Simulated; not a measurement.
# AlN with one O guest: a line through a two-coordinate scan, part 2 of 2

How does the energy of AlN with one O guest (13 atoms in the cell, cell charge −2) vary with place of O13 along a1, at place of O13 along a2 = 0.375?

DFT LDA, scalar-relativistic, plane waves, PAW.

### 6 Point (4/8, 3/8) of the map's two axes

File input.yaml:

```yaml
crystal:
  lattice:
    - [-4.6332595461, -2.6750136462, 0.0]
    - [-4.6332595461, 2.6750136462, 0.0]
    - [-3.0888396974, 0.0, -4.9429778715]
  atoms:
    - { symbol: Al, position: [0.333832851, 0.0004995176, 0.9985014471] }
    - { symbol: Al, position: [0.0004995176, 0.6671661843, 0.9985014471] }
    - { symbol: Al, position: [0.6671661843, 0.333832851, 0.9985014471] }
    - { symbol: Al, position: [0.5004995176, 0.833832851, 0.4985014471] }
    - { symbol: Al, position: [0.1671661843, 0.5004995176, 0.4985014471] }
    - { symbol: Al, position: [0.833832851, 0.1671661843, 0.4985014471] }
    - { symbol: "N", position: [0.461167149, 0.1278338157, 0.6164985529] }
    - { symbol: "N", position: [0.1278338157, 0.7945004824, 0.6164985529] }
    - { symbol: "N", position: [0.7945004824, 0.461167149, 0.6164985529] }
    - { symbol: "N", position: [0.6278338157, 0.961167149, 0.1164985529] }
    - { symbol: "N", position: [0.2945004824, 0.6278338157, 0.1164985529] }
    - { symbol: "N", position: [0.961167149, 0.2945004824, 0.1164985529] }
    - { symbol: O, position: [0.3754367875, 0.3754995176, 0.8735014471] }
total_charge: -2
basis:
  ecutwfc: 420
kpoints:
  mp_grid: { grid: [6, 6, 4] }
hamiltonian:
  xc: lda
scf:
  occupations: { method: gaussian, width: 0.05 }
output:
  forces: true
  stress: true
  eigenvalues: true
  write_density: true
  write_potential: true
  elf: true
  volumetric_format: npy
```

Command:

```bash
$ dft run input.yaml --threads 4 --pin off --max-ram 8192MiB --backend cpu --events-out ev --progress --plain --runs-dir out
```

What it wrote, cut to the lines that bear on the results:

```text
Warning: RAYON_NUM_THREADS=4 ignored (pool sized by the plan → 4); use --threads N
[...]
Pseudopotentials: kind: paw
Pseudopotential: Al, paw, valence charge 3, recommended cutoff 420 eV (normal), Al.paw
Pseudopotential: N, paw, valence charge 5, recommended cutoff 420 eV (normal), N.paw
Pseudopotential: O, paw, valence charge 6, recommended cutoff 420 eV (normal), O.paw
Functional definition: SPW92
[...]
Crystal: 13 atoms, lattice volume = 122.527 Å³
Basis set: ecut = 420 eV, 2375 PW (Γ)
Bands: 41, of which v1, the nominal top of the filled ones, is band 28 counted from 1 (27 counted from 0)
Symmetry: 1 space group operations
Space group: P1 (ITA 1), of the structure as read, at distance tolerance 5.0e-5 Å
k-points: 76 of 144 (time reversal used)
[...]
SCF iter   1: F=—  HF=-5869.301731 eV  |F-HF|=—  |Δ(HF+E_count)|=         —  Δρ=5.67e-2  dr2=3.95e0  ethr=1.77e-3  ⟨swp⟩=6.8  Hψ=15839  notcnv=0  defer=68
[...]
SCF iter   9: F=-5868.090329 eV  HF=-5868.090329 eV  |F-HF|=4.63e-9  |Δ(HF+E_count)|=   2.27e-8  Δρ=2.21e-6  dr2=7.89e-9  ethr=1.79e-10  ⟨swp⟩=15.4  Hψ=21673  notcnv=0
[...]
SCF converged after 9 iterations
Free energy (F): -5868.090329 eV
[...]
E sigma→0 (E₀):  -5868.090329 eV
Fermi energy:    11.333882 eV
[...]
--- Forces (eV/Å), atoms counted from 1 ---
  atom   1  Al    -2.46523662     1.42338194     0.58305708
  atom   2  Al     0.00076953    -2.84667104     0.58314861
  atom   3  Al     2.46623215     1.42425469     0.58300432
  atom   4  Al     0.55063560    -0.53179767     0.01836227
  atom   5  Al    -0.73674851    -0.21135732     0.01751461
  atom   6  Al     0.18592919     0.74299835     0.01868503
  atom   7  N      3.15809834    -1.63323979     2.05054373
  atom   8  N     -0.16556428     3.55144778     2.05080185
[...]
--- Stress (GPa, compression-positive) ---
        0.577064      -0.002388      -0.003499
       -0.002388       0.579177      -0.002473
       -0.003499      -0.002472       5.819946
  P = ⅓ Tr σ = 2.3254 GPa (23.254 kbar)
--- Band table (eV; the first three rows and the last of 76) ---
[...]
```

Wall time 21 s (4 threads of Intel Xeon Platinum 8375C at 2.90GHz (Ice Lake), shared host); peak memory 0.63 GiB.

### 7 The run at (5/8, 3/8) of the map's two axes

Edit input.yaml of step 6 so:

```diff
@@ -18,3 +18,3 @@
     - { symbol: "N", position: [0.961167149, 0.2945004824, 0.1164985529] }
-    - { symbol: O, position: [0.3754367875, 0.3754995176, 0.8735014471] }
+    - { symbol: O, position: [0.4171034542, 0.2921661843, 0.8735014471] }
 total_charge: -2
```

Command:

```bash
$ dft run input.yaml --threads 4 --pin off --max-ram 8192MiB --backend cpu --events-out ev --progress --plain --runs-dir out
```

What it wrote, cut to the lines that bear on the results:

```text
Warning: RAYON_NUM_THREADS=4 ignored (pool sized by the plan → 4); use --threads N
[...]
Pseudopotentials: kind: paw
Pseudopotential: Al, paw, valence charge 3, recommended cutoff 420 eV (normal), Al.paw
Pseudopotential: N, paw, valence charge 5, recommended cutoff 420 eV (normal), N.paw
Pseudopotential: O, paw, valence charge 6, recommended cutoff 420 eV (normal), O.paw
Functional definition: SPW92
[...]
Crystal: 13 atoms, lattice volume = 122.527 Å³
Basis set: ecut = 420 eV, 2375 PW (Γ)
Bands: 41, of which v1, the nominal top of the filled ones, is band 28 counted from 1 (27 counted from 0)
Symmetry: 1 space group operations
Space group: P1 (ITA 1), of the structure as read, at distance tolerance 5.0e-5 Å
k-points: 76 of 144 (time reversal used)
[...]
SCF iter   1: F=—  HF=-5867.863164 eV  |F-HF|=—  |Δ(HF+E_count)|=         —  Δρ=6.38e-2  dr2=4.71e0  ethr=1.77e-3  ⟨swp⟩=6.9  Hψ=15928  notcnv=0  defer=73
[...]
SCF iter   9: F=-5866.394181 eV  HF=-5866.394181 eV  |F-HF|=3.21e-8  |Δ(HF+E_count)|=   2.97e-9  Δρ=5.89e-6  dr2=3.92e-8  ethr=1.79e-10  ⟨swp⟩=15.8  Hψ=22689  notcnv=0
[...]
SCF converged after 9 iterations
Free energy (F): -5866.394181 eV
[...]
E sigma→0 (E₀):  -5866.394181 eV
Fermi energy:    11.640110 eV
[...]
--- Forces (eV/Å), atoms counted from 1 ---
  atom   1  Al     1.77274335    -0.65178775    -1.02062593
  atom   2  Al     0.21620990    -2.02673139     0.09700560
  atom   3  Al     2.64390308     0.89682697     0.54970373
  atom   4  Al     0.00683455    -0.57392500     0.71822745
  atom   5  Al    -0.25770986    -0.48075021    -0.20463232
  atom   6  Al     0.27299095     1.18527346    -0.61857881
  atom   7  N      5.48426751    -1.95365499     4.50044422
  atom   8  N     -0.14047804     1.78866085     0.82599509
[...]
--- Stress (GPa, compression-positive) ---
        8.570414      -3.174593      -0.300732
       -3.174593       1.291097       6.207234
       -0.300732       6.207235      10.847302
  P = ⅓ Tr σ = 6.9029 GPa (69.029 kbar)
--- Band table (eV; the first three rows and the last of 76) ---
[...]
```

Run time: 21 s. Hardware: 4 threads of Intel Xeon Platinum 8375C at 2.90GHz (Ice Lake), shared host; peak memory 0.64 GiB.

### 8 Grid point (6/8, 3/8) of the map's two axes

Edit input.yaml of step 7 so:

```diff
@@ -18,3 +18,3 @@
     - { symbol: "N", position: [0.961167149, 0.2945004824, 0.1164985529] }
-    - { symbol: O, position: [0.4171034542, 0.2921661843, 0.8735014471] }
+    - { symbol: O, position: [0.4587701209, 0.208832851, 0.8735014471] }
 total_charge: -2
@@ -32,5 +32 @@
   eigenvalues: true
-  write_density: true
-  write_potential: true
-  elf: true
-  volumetric_format: npy
```

Command:

```bash
$ dft run input.yaml --threads 4 --pin off --max-ram 8192MiB --backend cpu --events-out ev --progress --plain --runs-dir out
```

What it wrote, cut to the lines that bear on the results:

```text
Warning: RAYON_NUM_THREADS=4 ignored (pool sized by the plan → 4); use --threads N
[...]
Pseudopotentials: kind: paw
Pseudopotential: Al, paw, valence charge 3, recommended cutoff 420 eV (normal), Al.paw
Pseudopotential: N, paw, valence charge 5, recommended cutoff 420 eV (normal), N.paw
Pseudopotential: O, paw, valence charge 6, recommended cutoff 420 eV (normal), O.paw
Functional definition: SPW92
[...]
Crystal: 13 atoms, lattice volume = 122.527 Å³
Basis set: ecut = 420 eV, 2375 PW (Γ)
Bands: 41, of which v1, the nominal top of the filled ones, is band 28 counted from 1 (27 counted from 0)
Symmetry: 1 space group operations
Space group: P1 (ITA 1), of the structure as read, at distance tolerance 5.0e-5 Å
k-points: 76 of 144 (time reversal used)
[...]
SCF iter   1: F=—  HF=-5861.831396 eV  |F-HF|=—  |Δ(HF+E_count)|=         —  Δρ=7.28e-2  dr2=6.45e0  ethr=1.77e-3  ⟨swp⟩=7.2  Hψ=16542  notcnv=0  defer=110
[...]
SCF converged after 9 iterations
Free energy (F): -5859.893052 eV
[...]
E sigma→0 (E₀):  -5859.892796 eV
Entropy (-TS):   -0.000513 eV (-0.039 meV/atom)
Fermi energy:    12.424252 eV
[...]
--- Forces (eV/Å), atoms counted from 1 ---
  atom   1  Al    22.07294784    -3.89145796   -11.68707614
  atom   2  Al     0.13292983    -0.28088158    -0.60511566
  atom   3  Al     1.81312251     0.17349973     0.33231388
  atom   4  Al    -0.52856016    -0.38368130     1.19228232
  atom   5  Al     0.57153865    -0.53616000     0.09665410
  atom   6  Al     0.16506318     0.95832120    -0.70480517
  atom   7  N      7.25027097    -0.50776958     7.57456509
  atom   8  N      0.21499016     0.40141604    -0.02323894
[...]
--- Stress (GPa, compression-positive) ---
       37.943971      -3.329240      -6.901750
       -3.329241      -1.039366      14.208875
       -6.901749      14.208875      31.362125
  P = ⅓ Tr σ = 22.7556 GPa (227.556 kbar)
--- Band table (eV; the first three rows and the last of 76) ---
[...]
```

It took 16 s on 4 threads of Intel Xeon Platinum 8375C at 2.90GHz (Ice Lake), shared host; peak memory 0.62 GiB.

### 9 The line in numbers

What follows sums up all 2 parts.

```
place of O13 along a1  step  energy (eV)  slope (eV per unit fraction)  pressure (GPa)  band gap on the k-mesh (eV)  largest force on an atom (eV/Å)
                0.250     3          8.2                           −75            22.6                         0.00                             33.4
                0.375     4          1.7                           −30             6.9                         0.98                             10.4
                0.500     6          0.0                             0             2.3                         1.57                              5.1
                0.625     7          1.7                            30             6.9                         0.97                             10.4
                0.750     8          8.2                            75            22.8                         0.00                             33.5
```

Energies count from the lowest point of the line. Slopes come from the forces (and the stress, where the cell changes), not from differences of energies.

| run | outcome |
| --- | --- |
| step 5, run with ecutwfc 700 eV (against step 4) | -4.0 meV/atom |

What this shows: The lowest point of the line is at 0.500. The highest point computed, at 0.250, lies 8.2 eV above the lowest. The gap on the mesh reads zero on part of the line; semilocal functionals close small gaps early. This is one cut through a surface in two coordinates; it holds the lowest point sampled, which need not be a minimum. The host is rigid and the atom is kept to this plane, so wells and barriers of the map are not those of diffusion. The cell is charged and small, and no correction for images or background is made. The gap on the mesh closes on part of the grid. The final runs have no spin polarisation, so no magnetic state was tried and one may lie lower. Where forces pass 15 eV/Å atoms stand far too close, the PAW spheres overlap strongly and those numbers are rough.
